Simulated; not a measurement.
# C2N3: the cost of one run

Program: an electronic-structure code. Level of theory: DFT PBE, scalar-relativistic, plane waves, PAW. These are calculated values, not measurements.

1 further run of the same task is left out (set aside as unsound or not needed).

### Step 1. Starting point

The structure is orthorhombic, space group Cmc2_1 (No. 36). The conventional cell has a = 7.585 Å, b = 4.465 Å, c = 4.000 Å, α = 90.00°, β = 90.00°, γ = 90.00°. Around C (site symmetry 1) lie 4 N at 1.44 to 1.49 Å. Around N (site symmetry 1) lie 3 C at 1.45 to 1.49 Å. Around N (site symmetry m) lie 2 C at 1.44 Å.

Structure file:

```
CELL_PARAMETERS angstrom
0.00000 4.46488 0.00000
3.79249 2.23244 -4.00047
-3.79249 2.23244 -4.00047
ATOMIC_POSITIONS crystal
C 0.58892 0.41973 0.08223
C 0.08892 0.91973 0.58223
C 0.58892 0.08223 0.41973
C 0.08892 0.58223 0.91973
C 0.15911 0.83223 0.16973
C 0.65911 0.33223 0.66973
C 0.15911 0.16973 0.83223
C 0.65911 0.66973 0.33223
N 0.43234 0.62572 0.23600
N 0.93234 0.12572 0.73600
N 0.43234 0.23600 0.62572
N 0.93234 0.73600 0.12572
N 0.95595 0.98600 0.37572
N 0.45595 0.48600 0.87572
N 0.95595 0.37572 0.98600
N 0.45595 0.87572 0.48600
N 0.32969 0.95532 0.95532
N 0.82969 0.45532 0.45532
N 0.00968 0.70532 0.70532
N 0.50968 0.20532 0.20532
```

It goes back to an entry of the Materials Project, which need not be the stable form.

It is built from the cell relaxed beforehand with the same method (6.77 Å³/atom).

### Step 2. Reference: the perfect supercell

Contents of input.yaml:

```yaml
crystal:
  lattice:
    - [0.0, 4.464879951, 0.0]
    - [3.7924860495, 2.2324399755, -4.000469984]
    - [-3.7924860495, 2.2324399755, -4.000469984]
  atoms:
    - { symbol: C, position: [0.5889230184, 0.4197294434, 0.0822334833] }
    - { symbol: C, position: [0.0889230184, 0.9197294434, 0.5822334833] }
    - { symbol: C, position: [0.5889230184, 0.0822334833, 0.4197294434] }
    - { symbol: C, position: [0.0889230184, 0.5822334833, 0.9197294434] }
    - { symbol: C, position: [0.1591140549, 0.8322334833, 0.1697294434] }
    - { symbol: C, position: [0.6591140549, 0.3322334833, 0.6697294434] }
    - { symbol: C, position: [0.1591140549, 0.1697294434, 0.8322334833] }
    - { symbol: C, position: [0.6591140549, 0.6697294434, 0.3322334833] }
    - { symbol: "N", position: [0.4323352666, 0.6257160028, 0.2360031645] }
    - { symbol: "N", position: [0.9323352666, 0.1257160028, 0.7360031645] }
    - { symbol: "N", position: [0.4323352666, 0.2360031645, 0.6257160028] }
    - { symbol: "N", position: [0.9323352666, 0.7360031645, 0.1257160028] }
    - { symbol: "N", position: [0.9559455662, 0.9860031645, 0.3757160028] }
    - { symbol: "N", position: [0.4559455662, 0.4860031645, 0.8757160028] }
    - { symbol: "N", position: [0.9559455662, 0.3757160028, 0.9860031645] }
    - { symbol: "N", position: [0.4559455662, 0.8757160028, 0.4860031645] }
    - { symbol: "N", position: [0.3296866775, 0.955317906, 0.955317906], spin: 0.46 }
    - { symbol: "N", position: [0.8296866775, 0.455317906, 0.455317906], spin: 0.46 }
    - { symbol: "N", position: [0.0096775104, 0.705317906, 0.705317906], spin: 0.46 }
    - { symbol: "N", position: [0.5096775104, 0.205317906, 0.205317906], spin: 0.46 }
  symmetry: { detect: false }
basis:
  ecutwfc: 420
kpoints:
  mp_grid: { grid: [4, 4, 4], shift: [0.5, 0.5, 0.5] }
hamiltonian:
  xc: pbe
scf:
  occupations: { method: gaussian, width: 0.1 }
output:
  forces: true
  stress: true
  eigenvalues: true
  populations: true
magnetization:
  spin_polarized: true
```

On the command line:

```sh
> dft run input.yaml --threads 4 --pin off --max-ram 9216MiB --backend cpu --events-out ev --progress --plain --runs-dir out
```

What time and memory should one allow on 4 threads of Arm Neoverse V1, shared host?

About 32 s, with a peak of 0.77 GiB.
